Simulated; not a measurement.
**TiZn: a line through a two-coordinate scan**

One line of a two-coordinate grid on TiZn (Pm-3m, No. 221; 2 atoms in the cell): equal normal strain along x, y and z is varied, at amplitude of mode 5 (234 cm⁻¹) = −0.067 Å.

Computed with an electronic-structure code (DFT r2SCAN, scalar-relativistic, plane waves, PAW, unless a step's input says otherwise).

### Step 1. The system as given

Symmetry: Pm-3m, No. 221, cubic system. The conventional cell has a = 3.121 Å, b = 3.121 Å, c = 3.121 Å, α = 90.00°, β = 90.00°, γ = 90.00°. Around Ti (site symmetry m-3m) lie 8 Zn at 2.70 Å. Zn (site symmetry m-3m) is surrounded by 8 Ti at 2.70 Å.

Coordinates:

```
Ti Zn
1.0
     3.12143    0.00000    0.00000
     0.00000    3.12143    0.00000
     0.00000    0.00000    3.12143
Ti Zn
1 1
Direct
  0.50000 0.50000 0.50000
  0.00000 0.00000 0.00000
```

It goes back to a database entry, which need not be the stable form.

This cell was relaxed beforehand with the same method: volume 15.21 Å³/atom, gap on the mesh none (metal).

### Step 2. The scan

The energy is mapped over a normal mode and a strain (zone-centre modes of the cell shown) (x along [1 0 0], y along [0 1 0], z along [0 0 1] of the conventional cell).

- amplitude of mode 5 (234 cm⁻¹), largest displacement in the unstrained cell: 5 values from −0.134 to 0.134 Å
- equal normal strain along x, y and z: 5 values from −2.50 to 2.50 %

Nothing else is relaxed (the pattern is fixed in fractional coordinates). Energies count from the relaxed high-symmetry cell. Points are written as (first, second).

The modes come from a phonon run on the reference cell, made beforehand.

Displacement patterns for an amplitude of 1 (Å):

```tsv
atom	x1	y1	z1
Ti1	0.000	1.000	0.000
Zn2	0.000	-0.732	0.000
```

### Step 3. Point (−0.067 Å, −2.50 %)

The input, input.yaml:

```yaml
crystal:
  lattice:
    - [3.0433964784, 0.0, 0.0]
    - [0.0, 3.0433964784, 0.0]
    - [0.0, 0.0, 3.0433964784]
  atoms:
    - { symbol: Ti, position: [0.5, 0.4785354946, 0.5] }
    - { symbol: Zn, position: [0.0, 0.0157149201, 0.0] }
basis:
  ecutwfc: 520.0
kpoints:
  mp_grid: { grid: [14, 14, 14] }
hamiltonian:
  xc: r2scan
scf:
  occupations: { method: gaussian, width: 0.15 }
output:
  forces: true
  stress: true
  eigenvalues: true
  write_density: true
  write_potential: true
  elf: true
  volumetric_format: npy
```

Command:

```sh
$ dft run input.yaml --threads 1 --pin off --max-ram 2048MiB --backend cpu --events-out ev --progress --plain --runs-dir out
```

The log of the run (excerpt; [...] marks lines left out):

```text
Warning: RAYON_NUM_THREADS=1 ignored (pool sized by the plan → 1); use --threads N
[...]
Pseudopotentials: kind: paw
Pseudopotential: Ti, paw, valence charge 12, recommended cutoff 500 eV (meta_gga), Ti.paw
Pseudopotential: Zn, paw, valence charge 12, recommended cutoff 500 eV (meta_gga), Zn.paw
Functional definition: r2SCAN
[...]
Crystal: 2 atoms, lattice volume = 28.189 Å³
Basis set: ecut = 520 eV, 751 PW (Γ), exchange–correlation on 96×96×96 points (64 copies of the dense FFT grid, shifted against one another)
Bands: 16, of which v1, the nominal top of the filled ones, is band 12 counted from 1 (11 counted from 0)
Symmetry: 8 space group operations
Space group: P4mm (ITA 99), of the structure as read, at distance tolerance 3.0e-5 Å
k-points: 288 of 2744 (time reversal used)
[...]
SCF iter   1: F=—  HF=-5830.404140 eV  |F-HF|=—  |Δ(HF+E_count)|=         —  Δρ=2.64e-2  dr2=1.78e-1  dr2_τ=1.27e-2  ethr=1.77e-3  ⟨swp⟩=5.0  Hψ=23274  notcnv=0
[...]
SCF iter   7: F=-5830.401051 eV  HF=-5830.401051 eV  |F-HF|=2.00e-8  |Δ(HF+E_count)|=   3.35e-7  Δρ=1.87e-5  dr2=6.56e-8  dr2_τ=4.22e-9  ethr=4.17e-10  ⟨swp⟩=9.3  Hψ=34075  notcnv=0
[...]
SCF converged after 7 iterations
Free energy (F): -5830.401051 eV
[...]
E sigma→0 (E₀):  -5830.398671 eV
Entropy (-TS):   -0.004760 eV (-2.380 meV/atom)
Fermi energy:    14.299929 eV
[...]
--- Forces (eV/Å), atoms counted from 1 ---
  atom   1  Ti     0.00000000     0.81396355     0.00000000
  atom   2  Zn     0.00000000    -0.81397015     0.00000000
[...]
--- Stress (GPa, compression-positive) ---
       12.098532      -0.000000       0.000000
       -0.000000      11.393080       0.000000
        0.000000       0.000000      12.098532
  P = ⅓ Tr σ = 11.8634 GPa (118.634 kbar)
--- Band table (eV; the first three rows and the last of 288) ---
  k-point 0: bands = ["-44.8916", "-19.9830", "-19.9817", "-19.9817", "4.8629", "6.2979", "6.3133", "6.9603", "6.9703", "6.9703", "13.5808", "13.6255", "16.9641", "16.9641", "16.9751", "21.4420"]
[...]
```

It took 38 s on 1 thread of AMD EPYC 7R43 (Zen 3), shared host; peak memory 0.59 GiB.

Density in the ac plane at y = 0.016 (fractional), which holds Zn.

Ten even steps from ' ' (0.20 e/Å³) to '@' (42.41 e/Å³):
```
##++--..                                  ..--++
==--::..                                  ..::--
....                                          ..
                                                
                                                
                                                
                                                
                                                
                                                
                                                
                                                
                                                
                                                
                                                
                                                
                                                
....                                          ..
==--::..                                  ..::--
##++--..                                  ..--++
@@##++::..                              ..::++##
```
Columns run along a and rows up along c, over one cell in 24 and 20 even steps from the bottom left corner. Atoms in the plane (fractional): Zn at (0.00, 0.00).

ELF in the same plane.

Ten even steps from ' ' (0.00) to '@' (0.53):
```
        ..::--====**##@@@@@@##**====--::..      
        ..::--==++**%%@@@@@@%%**++==--::..      
    ....::--====++##%%@@@@@@%%##++====--::....  
....::----====++**##%%@@@@@@%%##**++====----::..
------======++**##%%%%%%%%%%%%%%##**++======----
========++++**######################**++++======
++++++++**##############**##############**++++++
**######%%%%%%####**************####%%%%%%######
@@@@@@@@@@%%%%####**************####%%%%@@@@@@@@
@@@@@@@@@@@@%%####****++++++****####%%@@@@@@@@@@
@@@@@@@@@@%%%%####**************####%%%%@@@@@@@@
**######%%%%%%####**************####%%%%%%######
++++++++**##############**##############**++++++
========++++**######################**++++======
------======++**##%%%%%%%%%%%%%%##**++======----
....::----====++**##%%@@@@@@%%##**++====----::..
    ....::--====++##%%@@@@@@%%##++====--::....  
        ..::--==++**%%@@@@@@%%**++==--::..      
        ..::--====**##@@@@@@##**====--::..      
          ::--====++##@@@@@@##++====--::        
```
Columns run along a and rows up along c, over one cell in 24 and 20 even steps from the bottom left corner. Atoms in the plane (fractional): Zn at (0.00, 0.00).

Both are smooth PAW fields of the valence electrons: close to the nuclei they are not physical.

The highest ELF values outside the cores: 0.53 on the Zn–Zn line, 1.5 Å from Zn.

Energy on the map's scale: 119 meV.

### Step 4. The run at (−0.067 Å, −1.25 %)

The input, input.yaml:

```yaml
crystal:
  lattice:
    - [3.0824143819, 0.0, 0.0]
    - [0.0, 3.0824143819, 0.0]
    - [0.0, 0.0, 3.0824143819]
  atoms:
    - { symbol: Ti, position: [0.5, 0.4785354946, 0.5] }
    - { symbol: Zn, position: [0.0, 0.0157149201, 0.0] }
basis:
  ecutwfc: 520.0
kpoints:
  mp_grid: { grid: [14, 14, 14] }
hamiltonian:
  xc: r2scan
scf:
  occupations: { method: gaussian, width: 0.15 }
output:
  forces: true
  stress: true
  eigenvalues: true
```

Command:

```sh
$ dft run input.yaml --threads 1 --pin off --max-ram 2048MiB --backend cpu --events-out ev --progress --plain --runs-dir out
```

The log of the run (excerpt; [...] marks lines left out):

```text
Warning: RAYON_NUM_THREADS=1 ignored (pool sized by the plan → 1); use --threads N
[...]
Pseudopotentials: kind: paw
Pseudopotential: Ti, paw, valence charge 12, recommended cutoff 500 eV (meta_gga), Ti.paw
Pseudopotential: Zn, paw, valence charge 12, recommended cutoff 500 eV (meta_gga), Zn.paw
Functional definition: r2SCAN
[...]
Crystal: 2 atoms, lattice volume = 29.287 Å³
Basis set: ecut = 520 eV, 751 PW (Γ), exchange–correlation on 96×96×96 points (64 copies of the dense FFT grid, shifted against one another)
Bands: 16, of which v1, the nominal top of the filled ones, is band 12 counted from 1 (11 counted from 0)
Symmetry: 8 space group operations
Space group: P4mm (ITA 99), of the structure as read, at distance tolerance 3.1e-5 Å
k-points: 288 of 2744 (time reversal used)
[...]
SCF iter   1: F=—  HF=-5830.470605 eV  |F-HF|=—  |Δ(HF+E_count)|=         —  Δρ=2.65e-2  dr2=1.90e-1  dr2_τ=1.16e-2  ethr=1.77e-3  ⟨swp⟩=5.0  Hψ=23146  notcnv=0
[...]
SCF iter   7: F=-5830.460726 eV  HF=-5830.460726 eV  |F-HF|=4.06e-8  |Δ(HF+E_count)|=   7.25e-7  Δρ=2.14e-5  dr2=6.72e-8  dr2_τ=4.21e-9  ethr=4.17e-10  ⟨swp⟩=3.4  Hψ=20014  notcnv=0
[...]
SCF converged after 7 iterations
Free energy (F): -5830.460726 eV
[...]
E sigma→0 (E₀):  -5830.458045 eV
Entropy (-TS):   -0.005362 eV (-2.681 meV/atom)
Fermi energy:    13.661508 eV
[...]
--- Forces (eV/Å), atoms counted from 1 ---
  atom   1  Ti     0.00000000     0.72876930     0.00000000
  atom   2  Zn     0.00000000    -0.72876952     0.00000000
[...]
--- Stress (GPa, compression-positive) ---
        5.938852      -0.000000       0.000000
       -0.000000       5.357027       0.000000
        0.000000       0.000000       5.938852
  P = ⅓ Tr σ = 5.7449 GPa (57.449 kbar)
--- Band table (eV; the first three rows and the last of 288) ---
  k-point 0: bands = ["-45.6154", "-20.7123", "-20.7107", "-20.7107", "4.4165", "5.7951", "5.8088", "6.4007", "6.4099", "6.4099", "12.9711", "13.0128", "16.2040", "16.2040", "16.2142", "20.5857"]
[...]
```

Wall time 30 s (1 thread of AMD EPYC 7R43 (Zen 3), shared host); peak memory 0.61 GiB.

That is 59 meV from the zero.

### Step 5. Point (−0.067 Å, 0.00 %)

input.yaml: that of step 4 with these lines changed.

```diff
@@ -2,5 +2,5 @@
   lattice:
-    - [3.0824143819, 0.0, 0.0]
-    - [0.0, 3.0824143819, 0.0]
-    - [0.0, 0.0, 3.0824143819]
+    - [3.1214322855, 0.0, 0.0]
+    - [0.0, 3.1214322855, 0.0]
+    - [0.0, 0.0, 3.1214322855]
   atoms:
```

Command:

```sh
$ dft run input.yaml --threads 1 --pin off --max-ram 2048MiB --backend cpu --events-out ev --progress --plain --runs-dir out
```

The log of the run (excerpt; [...] marks lines left out):

```text
Warning: RAYON_NUM_THREADS=1 ignored (pool sized by the plan → 1); use --threads N
[...]
Pseudopotentials: kind: paw
Pseudopotential: Ti, paw, valence charge 12, recommended cutoff 500 eV (meta_gga), Ti.paw
Pseudopotential: Zn, paw, valence charge 12, recommended cutoff 500 eV (meta_gga), Zn.paw
Functional definition: r2SCAN
[...]
Crystal: 2 atoms, lattice volume = 30.413 Å³
Basis set: ecut = 520 eV, 799 PW (Γ), exchange–correlation on 96×96×96 points (64 copies of the dense FFT grid, shifted against one another)
Bands: 16, of which v1, the nominal top of the filled ones, is band 12 counted from 1 (11 counted from 0)
Symmetry: 8 space group operations
Space group: P4mm (ITA 99), of the structure as read, at distance tolerance 3.1e-5 Å
k-points: 288 of 2744 (time reversal used)
[...]
SCF iter   1: F=—  HF=-5830.498655 eV  |F-HF|=—  |Δ(HF+E_count)|=         —  Δρ=2.65e-2  dr2=2.02e-1  dr2_τ=1.09e-2  ethr=1.77e-3  ⟨swp⟩=5.0  Hψ=23212  notcnv=0
[...]
SCF iter   7: F=-5830.482352 eV  HF=-5830.482352 eV  |F-HF|=5.01e-8  |Δ(HF+E_count)|=   1.16e-6  Δρ=2.38e-5  dr2=7.52e-8  dr2_τ=4.95e-9  ethr=4.17e-10  ⟨swp⟩=3.4  Hψ=20116  notcnv=0
[...]
SCF converged after 7 iterations
Free energy (F): -5830.482352 eV
[...]
E sigma→0 (E₀):  -5830.479330 eV
Entropy (-TS):   -0.006043 eV (-3.022 meV/atom)
Fermi energy:    13.052733 eV
[...]
--- Forces (eV/Å), atoms counted from 1 ---
  atom   1  Ti     0.00000000     0.64974873     0.00000000
  atom   2  Zn     0.00000000    -0.64974879     0.00000000
[...]
--- Stress (GPa, compression-positive) ---
        0.736394      -0.000000       0.000000
       -0.000000       0.263180       0.000000
        0.000000       0.000000       0.736394
  P = ⅓ Tr σ = 0.5787 GPa (5.787 kbar)
--- Band table (eV; the first three rows and the last of 288) ---
  k-point 0: bands = ["-46.3071", "-21.4085", "-21.4067", "-21.4067", "3.9970", "5.3101", "5.3222", "5.8639", "5.8722", "5.8722", "12.3893", "12.4283", "15.4794", "15.4794", "15.4890", "19.7712"]
[...]
```

Wall time 30 s (1 thread of AMD EPYC 7R43 (Zen 3), shared host); peak memory 0.62 GiB.

That is 38 meV from the zero.

### Step 6. Grid point (−0.067 Å, 1.25 %)

input.yaml: that of step 5 with these lines changed.

```diff
@@ -2,5 +2,5 @@
   lattice:
-    - [3.1214322855, 0.0, 0.0]
-    - [0.0, 3.1214322855, 0.0]
-    - [0.0, 0.0, 3.1214322855]
+    - [3.1604501891, 0.0, 0.0]
+    - [0.0, 3.1604501891, 0.0]
+    - [0.0, 0.0, 3.1604501891]
   atoms:
```

Command:

```sh
$ dft run input.yaml --threads 1 --pin off --max-ram 2048MiB --backend cpu --events-out ev --progress --plain --runs-dir out
```

The log of the run (excerpt; [...] marks lines left out):

```text
Warning: RAYON_NUM_THREADS=1 ignored (pool sized by the plan → 1); use --threads N
[...]
Pseudopotentials: kind: paw
Pseudopotential: Ti, paw, valence charge 12, recommended cutoff 500 eV (meta_gga), Ti.paw
Pseudopotential: Zn, paw, valence charge 12, recommended cutoff 500 eV (meta_gga), Zn.paw
Functional definition: r2SCAN
[...]
Crystal: 2 atoms, lattice volume = 31.568 Å³
Basis set: ecut = 520 eV, 847 PW (Γ), exchange–correlation on 96×96×96 points (64 copies of the dense FFT grid, shifted against one another)
Bands: 16, of which v1, the nominal top of the filled ones, is band 12 counted from 1 (11 counted from 0)
Symmetry: 8 space group operations
Space group: P4mm (ITA 99), of the structure as read, at distance tolerance 3.2e-5 Å
k-points: 288 of 2744 (time reversal used)
[...]
SCF iter   1: F=—  HF=-5830.492507 eV  |F-HF|=—  |Δ(HF+E_count)|=         —  Δρ=2.65e-2  dr2=2.14e-1  dr2_τ=1.06e-2  ethr=1.77e-3  ⟨swp⟩=5.0  Hψ=23410  notcnv=0
[...]
SCF iter   7: F=-5830.470354 eV  HF=-5830.470354 eV  |F-HF|=5.15e-8  |Δ(HF+E_count)|=   1.49e-6  Δρ=2.37e-5  dr2=7.40e-8  dr2_τ=5.15e-9  ethr=4.17e-10  ⟨swp⟩=3.5  Hψ=20412  notcnv=0
[...]
SCF converged after 7 iterations
Free energy (F): -5830.470354 eV
[...]
E sigma→0 (E₀):  -5830.466952 eV
Entropy (-TS):   -0.006805 eV (-3.402 meV/atom)
Fermi energy:    12.472001 eV
[...]
--- Forces (eV/Å), atoms counted from 1 ---
  atom   1  Ti     0.00000000     0.57653553     0.00000000
  atom   2  Zn     0.00000000    -0.57653712     0.00000000
[...]
--- Stress (GPa, compression-positive) ---
       -3.635416       0.000000       0.000000
       -0.000000      -4.013793       0.000000
        0.000000       0.000000      -3.635416
  P = ⅓ Tr σ = -3.7615 GPa (-37.615 kbar)
--- Band table (eV; the first three rows and the last of 288) ---
  k-point 0: bands = ["-46.9679", "-22.0731", "-22.0712", "-22.0712", "3.6023", "4.8420", "4.8528", "5.3485", "5.3560", "5.3560", "11.8341", "11.8705", "14.7885", "14.7885", "14.7975", "18.9960"]
[...]
```

Run time: 32 s. Hardware: 1 thread of AMD EPYC 7R43 (Zen 3), shared host; peak memory 0.58 GiB.

Energy on the map's scale: 50 meV.

### Step 7. Point (−0.067 Å, 2.50 %)

input.yaml: that of step 6 with these lines changed.

```diff
@@ -2,5 +2,5 @@
   lattice:
-    - [3.1604501891, 0.0, 0.0]
-    - [0.0, 3.1604501891, 0.0]
-    - [0.0, 0.0, 3.1604501891]
+    - [3.1994680926, 0.0, 0.0]
+    - [0.0, 3.1994680926, 0.0]
+    - [0.0, 0.0, 3.1994680926]
   atoms:
```

Command:

```sh
$ dft run input.yaml --threads 1 --pin off --max-ram 2048MiB --backend cpu --events-out ev --progress --plain --runs-dir out
```

The log of the run (excerpt; [...] marks lines left out):

```text
Warning: RAYON_NUM_THREADS=1 ignored (pool sized by the plan → 1); use --threads N
[...]
Pseudopotentials: kind: paw
Pseudopotential: Ti, paw, valence charge 12, recommended cutoff 500 eV (meta_gga), Ti.paw
Pseudopotential: Zn, paw, valence charge 12, recommended cutoff 500 eV (meta_gga), Zn.paw
Functional definition: r2SCAN
[...]
Crystal: 2 atoms, lattice volume = 32.752 Å³
Basis set: ecut = 520 eV, 895 PW (Γ), exchange–correlation on 96×96×96 points (64 copies of the dense FFT grid, shifted against one another)
Bands: 16, of which v1, the nominal top of the filled ones, is band 12 counted from 1 (11 counted from 0)
Symmetry: 8 space group operations
Space group: P4mm (ITA 99), of the structure as read, at distance tolerance 3.2e-5 Å
k-points: 288 of 2744 (time reversal used)
[...]
SCF iter   1: F=—  HF=-5830.455958 eV  |F-HF|=—  |Δ(HF+E_count)|=         —  Δρ=2.66e-2  dr2=2.26e-1  dr2_τ=1.05e-2  ethr=1.77e-3  ⟨swp⟩=5.0  Hψ=23376  notcnv=0
[...]
SCF iter   7: F=-5830.428713 eV  HF=-5830.428713 eV  |F-HF|=4.34e-8  |Δ(HF+E_count)|=   1.83e-6  Δρ=2.32e-5  dr2=7.50e-8  dr2_τ=5.44e-9  ethr=4.17e-10  ⟨swp⟩=3.6  Hψ=20756  notcnv=0
[...]
SCF converged after 7 iterations
Free energy (F): -5830.428713 eV
[...]
E sigma→0 (E₀):  -5830.424892 eV
Entropy (-TS):   -0.007642 eV (-3.821 meV/atom)
Fermi energy:    11.917771 eV
[...]
--- Forces (eV/Å), atoms counted from 1 ---
  atom   1  Ti     0.00000000     0.50880508     0.00000000
  atom   2  Zn     0.00000000    -0.50879036     0.00000000
[...]
--- Stress (GPa, compression-positive) ---
       -7.288464      -0.000000       0.000000
        0.000000      -7.583675       0.000000
        0.000000       0.000000      -7.288464
  P = ⅓ Tr σ = -7.3869 GPa (-73.869 kbar)
--- Band table (eV; the first three rows and the last of 288) ---
  k-point 0: bands = ["-47.5993", "-22.7077", "-22.7055", "-22.7055", "3.2307", "4.3901", "4.3997", "4.8534", "4.8602", "4.8602", "11.3038", "11.3379", "14.1297", "14.1297", "14.1381", "18.2577"]
[...]
```

Wall time 32 s (1 thread of AMD EPYC 7R43 (Zen 3), shared host); peak memory 0.61 GiB.

Energy on the map's scale: 91 meV.

### Step 8. What came out

```
equal normal strain along x, y and z (%)  step  energy (meV)  slope (meV per %)  pressure (GPa)  largest force on an atom (eV/Å)
                                   −2.50     3           119                −64            11.9                             0.81
                                   −1.25     4            59                −32             5.7                             0.73
                                    0.00     5            38                 −3             0.6                             0.65
                                    1.25     6            50                 22            −3.8                             0.58
                                    2.50     7            91                 44            −7.4                             0.51
```

Energies count from the relaxed high-symmetry cell. Slopes come from the forces and the stress, not from differences of energies.

**Reading.** Along the line the energy is lowest at 0.00 %, 38 meV from the zero. Energies and slopes round the minimum, fitted together, put the minimum at 0.156 %, with a curvature of about 21 meV per %². The well is lopsided: two grid steps out, the energy rises by 81 meV towards smaller values and 54 meV towards larger ones. The highest point, at −2.50 %, lies 81 meV above the lowest. This is one cut through a surface in two coordinates; the map's lowest point lies off it. A rigid map gives upper bounds: relaxing the other coordinates can only lower a point.
